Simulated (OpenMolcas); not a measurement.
# Co³⁺ among point charges: CASSCF and CASPT2 levels and susceptibility, part 2 of 2

How does a field of 6 point charges split the states of Co³⁺, and what χT follows?

OpenMolcas 26.06; ANO-RCC-VDZP, DKH2, active space 6 electrons in 5 orbitals (3d), orbitals: per spin and parity. Surroundings: 6 point charges of -0.8 e arranged as an octahedron (Oh), 2.11 Å from the ion. The steps go on from the part before.

## (7) CASPT2: IPEA 0.25, imaginary shift 0.1 (closed shells correlated: 3s 3p)

Input file a.inp:

```
>>> COPY JOB001 $Project.JobIph
&CASPT2
Multistate=5 1 2 3 4 5
NoMult
Frozen=2 3
IPEA=0.25
Imaginary=0.1
MaxIter=60
WThr=0.0 0.3 0.05
PrWF=0.5
NoMix
>>> COPY JOB002 $Project.JobIph
&CASPT2
Multistate=45 1 2 3 4 5 6 7 8 9 10 11 12 13 14 15 16 17 18 19 20 21 22
23 24 25 26 27 28 29 30 31 32 33 34 35 36 37 38 39 40 41 42 43 44 45
NoMult
Frozen=2 3
IPEA=0.25
Imaginary=0.1
MaxIter=60
WThr=0.0 0.3 0.05
PrWF=0.5
NoMix
>>> COPY JOB003 $Project.JobIph
&CASPT2
Multistate=50 1 2 3 4 5 6 7 8 9 10 11 12 13 14 15 16 17 18 19 20 21 22
23 24 25 26 27 28 29 30 31 32 33 34 35 36 37 38 39 40 41 42 43 44 45 46
47 48 49 50
NoMult
Frozen=2 3
IPEA=0.25
Imaginary=0.1
MaxIter=60
WThr=0.0 0.3 0.05
PrWF=0.5
NoMix
```

The log of the run:

```text
Orbital specifications:
      -----------------------

      Symmetry species                           1   2
                                                ag  au
      Frozen orbitals                            2   3
      Inactive orbitals                          1   3
      Active orbitals                            5   0
      Secondary orbitals                         7  13
      Deleted orbitals                           0   0
      Number of basis functions                 15  19
Type of calculation                        SS-CASPT2
      Fock operator                              state-specific
      IPEA shift                                 0.25
      Real shift                                 0.00
      Imaginary shift                            0.10
      The input orbitals will be transformed to quasi-canonical
Reference energy:       -1393.4586579606
      E2 (Non-variational):      -0.3072175016
      Shift correction:          -0.0000781635
      E2 (Variational):          -0.3072956651
      Total energy:           -1393.7659536257
      Residual norm:              0.0000009228
      Reference weight:           0.95759
      Contributions to the CASPT2 correlation energy
      Active & Virtual Only:         -0.0924767791
      One Inactive Excited:          -0.1490381786
      Two Inactive Excited:          -0.0657025440
Reference energy:       -1393.4586579606
      E2 (Non-variational):      -0.3072166520
      Shift correction:          -0.0000781683
      E2 (Variational):          -0.3072948203
      Total energy:           -1393.7659527809
      Residual norm:              0.0000009252
      Reference weight:           0.95759
      Contributions to the CASPT2 correlation energy
      Active & Virtual Only:         -0.0924764784
      One Inactive Excited:          -0.1490376709
      Two Inactive Excited:          -0.0657025028
::    CASPT2 Root  1     Total energy:  -1393.76595363
::    CASPT2 Root  2     Total energy:  -1393.76595278
::    CASPT2 Root  3     Total energy:  -1393.76595330
::    CASPT2 Root  4     Total energy:  -1393.75959960
::    CASPT2 Root  5     Total energy:  -1393.75960124
Orbital specifications:
      -----------------------

      Symmetry species                           1   2
                                                ag  au
      Frozen orbitals                            2   3
      Inactive orbitals                          1   3
      Active orbitals                            5   0
      Secondary orbitals                         7  13
      Deleted orbitals                           0   0
      Number of basis functions                 15  19
Type of calculation                        SS-CASPT2
      Fock operator                              state-specific
      IPEA shift                                 0.25
      Real shift                                 0.00
      Imaginary shift                            0.10
      The input orbitals will be transformed to quasi-canonical
Reference energy:       -1393.3431965264
      E2 (Non-variational):      -0.3116562655
      Shift correction:          -0.0000782372
      E2 (Variational):          -0.3117345027
      Total energy:           -1393.6549310291
      Residual norm:              0.0000003035
      Reference weight:           0.95700
      Contributions to the CASPT2 correlation energy
      Active & Virtual Only:         -0.0918584965
      One Inactive Excited:          -0.1594232428
      Two Inactive Excited:          -0.0603745262
Reference energy:       -1393.3431965264
      E2 (Non-variational):      -0.3117788998
      Shift correction:          -0.0000781897
      E2 (Variational):          -0.3118570896
      Total energy:           -1393.6550536160
      Residual norm:              0.0000002719
      Reference weight:           0.95698
      Contributions to the CASPT2 correlation energy
      Active & Virtual Only:         -0.0918907107
      One Inactive Excited:          -0.1595043539
      Two Inactive Excited:          -0.0603838352
::    CASPT2 Root  1     Total energy:  -1393.65493103
::    CASPT2 Root  2     Total energy:  -1393.65505362
::    CASPT2 Root  3     Total energy:  -1393.65505846
::    CASPT2 Root  4     Total energy:  -1393.65339805
::    CASPT2 Root  5     Total energy:  -1393.65368498
::    CASPT2 Root  6     Total energy:  -1393.65343531
::    CASPT2 Root  7     Total energy:  -1393.65170795
::    CASPT2 Root  8     Total energy:  -1393.65172465
::    CASPT2 Root  9     Total energy:  -1393.65164333
::    CASPT2 Root 10     Total energy:  -1393.65036138
::    CASPT2 Root 11     Total energy:  -1393.65005776
::    CASPT2 Root 12     Total energy:  -1393.65683255
::    CASPT2 Root 13     Total energy:  -1393.65682021
::    CASPT2 Root 14     Total energy:  -1393.65683508
::    CASPT2 Root 15     Total energy:  -1393.64516792
::    CASPT2 Root 16     Total energy:  -1393.64540577
::    CASPT2 Root 17     Total energy:  -1393.64538380
::    CASPT2 Root 18     Total energy:  -1393.64478482
::    CASPT2 Root 19     Total energy:  -1393.64408244
::    CASPT2 Root 20     Total energy:  -1393.64422990
::    CASPT2 Root 21     Total energy:  -1393.64364393
::    CASPT2 Root 22     Total energy:  -1393.62966277
::    CASPT2 Root 23     Total energy:  -1393.62967179
::    CASPT2 Root 24     Total energy:  -1393.62968731
::    CASPT2 Root 25     Total energy:  -1393.62576389
::    CASPT2 Root 26     Total energy:  -1393.62604654
::    CASPT2 Root 27     Total energy:  -1393.62386817
::    CASPT2 Root 28     Total energy:  -1393.62397141
::    CASPT2 Root 29     Total energy:  -1393.62384817
::    CASPT2 Root 30     Total energy:  -1393.62337641
Orbital specifications:
      -----------------------

      Symmetry species                           1   2
                                                ag  au
      Frozen orbitals                            2   3
      Inactive orbitals                          1   3
      Active orbitals                            5   0
      Secondary orbitals                         7  13
      Deleted orbitals                           0   0
      Number of basis functions                 15  19
Type of calculation                        SS-CASPT2
      Fock operator                              state-specific
      IPEA shift                                 0.25
      Real shift                                 0.00
      Imaginary shift                            0.10
      The input orbitals will be transformed to quasi-canonical
Reference energy:       -1393.2878848471
      E2 (Non-variational):      -0.3089428283
      Shift correction:          -0.0000732632
      E2 (Variational):          -0.3090160915
      Total energy:           -1393.5969009386
      Residual norm:              0.0000001553
      Reference weight:           0.95838
      Contributions to the CASPT2 correlation energy
      Active & Virtual Only:         -0.0900805658
      One Inactive Excited:          -0.1595349304
      Two Inactive Excited:          -0.0593273321
Reference energy:       -1393.2859934969
      E2 (Non-variational):      -0.3124175855
      Shift correction:          -0.0000780748
      E2 (Variational):          -0.3124956603
      Total energy:           -1393.5984891572
      Residual norm:              0.0000002323
      Reference weight:           0.95704
      Contributions to the CASPT2 correlation energy
      Active & Virtual Only:         -0.0911769576
      One Inactive Excited:          -0.1628173497
      Two Inactive Excited:          -0.0584232782
::    CASPT2 Root  1     Total energy:  -1393.59690094
::    CASPT2 Root  2     Total energy:  -1393.59848916
::    CASPT2 Root  3     Total energy:  -1393.59752219
::    CASPT2 Root  4     Total energy:  -1393.59802397
::    CASPT2 Root  5     Total energy:  -1393.59688951
::    CASPT2 Root  6     Total energy:  -1393.59692602
::    CASPT2 Root  7     Total energy:  -1393.59694072
::    CASPT2 Root  8     Total energy:  -1393.59394920
::    CASPT2 Root  9     Total energy:  -1393.59322392
::    CASPT2 Root 10     Total energy:  -1393.59319144
::    CASPT2 Root 11     Total energy:  -1393.59208474
::    CASPT2 Root 12     Total energy:  -1393.59197791
::    CASPT2 Root 13     Total energy:  -1393.59206173
::    CASPT2 Root 14     Total energy:  -1393.59613361
::    CASPT2 Root 15     Total energy:  -1393.59349625
::    CASPT2 Root 16     Total energy:  -1393.59387595
::    CASPT2 Root 17     Total energy:  -1393.59376698
::    CASPT2 Root 18     Total energy:  -1393.59311267
::    CASPT2 Root 19     Total energy:  -1393.59283083
::    CASPT2 Root 20     Total energy:  -1393.58674693
::    CASPT2 Root 21     Total energy:  -1393.58667662
::    CASPT2 Root 22     Total energy:  -1393.58649106
::    CASPT2 Root 23     Total energy:  -1393.57160819
::    CASPT2 Root 24     Total energy:  -1393.56830462
::    CASPT2 Root 25     Total energy:  -1393.56828913
::    CASPT2 Root 26     Total energy:  -1393.56831616
::    CASPT2 Root 27     Total energy:  -1393.56206728
::    CASPT2 Root 28     Total energy:  -1393.56206491
::    CASPT2 Root 29     Total energy:  -1393.52651425
::    CASPT2 Root 30     Total energy:  -1393.52494958
```

This run took 3.7 s in all on 1 thread, shared host.

SS-CASPT2: lowest energy less the reference's lowest, -0.3073 hartree; reference weights 0.947 to 0.958.

States without spin-orbit coupling:

```
state  degeneracy  E (cm-1)  free-ion L (%)
  5T2           3         0         D (100)
   5E           2      1394         D (100)
  3T1           3     23950          P (80)
  3T1           3     24348          H (97)
  3T2           3     24679          H (99)
  3T1           3     25077          H (94)
   3E           2     25403         H (100)
  3T2           3     26476          F (97)
  3T1           3     26685          F (78)
  3A2           1     26844         F (100)
  3T2           3     29910          G (98)
   3E           2     30737          G (99)
  3T1           3     31178          G (96)
  3A1           1     31292         G (100)
  1T1           3     36859          I (91)
  1T2           3     37099          I (99)
  1A1           1     37103          I (84)
  1A1           1     37271          G (82)
  1A2           1     37751         I (100)
  1T1           3     37802          G (91)
  3T2           3     37894         D (100)
   1E           2     37913          I (90)
   1E           2     37965          G (90)
  1T2           3     38169          I (98)
```

With spin-orbit coupling:

```
E (cm-1)  Degeneracy  Label  2S+1
       0           3     T2     5
     190           2      E     5
     240           3     T1     5
     420           1     A1     5
     680           3     T1     5
     800           3     T2     5
    1940           1     A2     5
    2020           3     T2     5
    2090           2      E     5
    2200           3     T1     5
    2290           1     A1     5
   23690           3     T2     3
   23700           2      E     3
   24620           2      E     3
   24650           3     T2     3
   24870           3     T1     3
   24900           1     A2     3
   24970           1     A1     3
   25060           3     T2     3
   25180           3     T1     3
   25290           3     T1     3
   25340           1     A1     3
   25360           2      E     3
   25460           3     T1     3
```

Powder χT (cm³ K/mol): 3.53 at 2 K, 3.56 at 5 K, 3.63 at 10 K, 3.75 at 20 K, 4.12 at 50 K, 4.57 at 100 K, 4.79 at 150 K, 4.89 at 200 K, 4.93 at 250 K, 4.93 at 300 K.

## (8) The methods side by side

A. CASSCF
B. SS-CASPT2, IPEA 0.25, imaginary shift 0.1 (closed shells correlated: 3s 3p)

```
method  ground state  first state of that spin (cm-1)  first gap with spin-orbit (cm-1)  χT at 300 K
     A           5T2                          5E 1192                             172.8         5.03
     B           5T2                          5E 1394                             186.6         4.93
```

## (9) What came out

What follows sums up all 2 parts.

| quantity | value |
| --- | --- |
| method | SS-CASPT2, IPEA 0.25, imaginary shift 0.1 (closed shells correlated: 3s 3p) |
| spin-free ground state | 5T2, 3-fold in its orbital part |
| first state of the same spin within the active space | 5E at 1390 cm⁻¹ |
| lowest level | 3-fold T2 |
| next level | 186.6 cm⁻¹ |
| χT at 300 K | 4.93 cm³ K/mol |
| effective moment at 300 K | 6.28 μB |

Cost by method:

```
                                              method  time of its own steps  time with the reference
                                           A. CASSCF                   17 s                     17 s
B. SS-CASPT2, IPEA 0.25, imaginary shift 0.1, +3s 3p                  3.7 s                     21 s
```

Times are of one thread on a shared host.

The spin-free ground state (5T2) comes to 100 % from free-ion D terms and keeps the highest spin of the shell. χT at 300 K is 4.93, against 3.01 cm³ K/mol for the spin alone, so orbital moment adds to it. An active space of the d shell alone favours high spin; real ions in strong fields can be low spin. CASPT2 does not keep the components of a term degenerate, and the means are used. The field of point charges can differ much from that of real complexes. With metal d orbitals alone active, the gaps between spin states are rough; where two lie within a few thousand cm-1, their order is open. This is an electrostatic model: the charges have no orbitals.
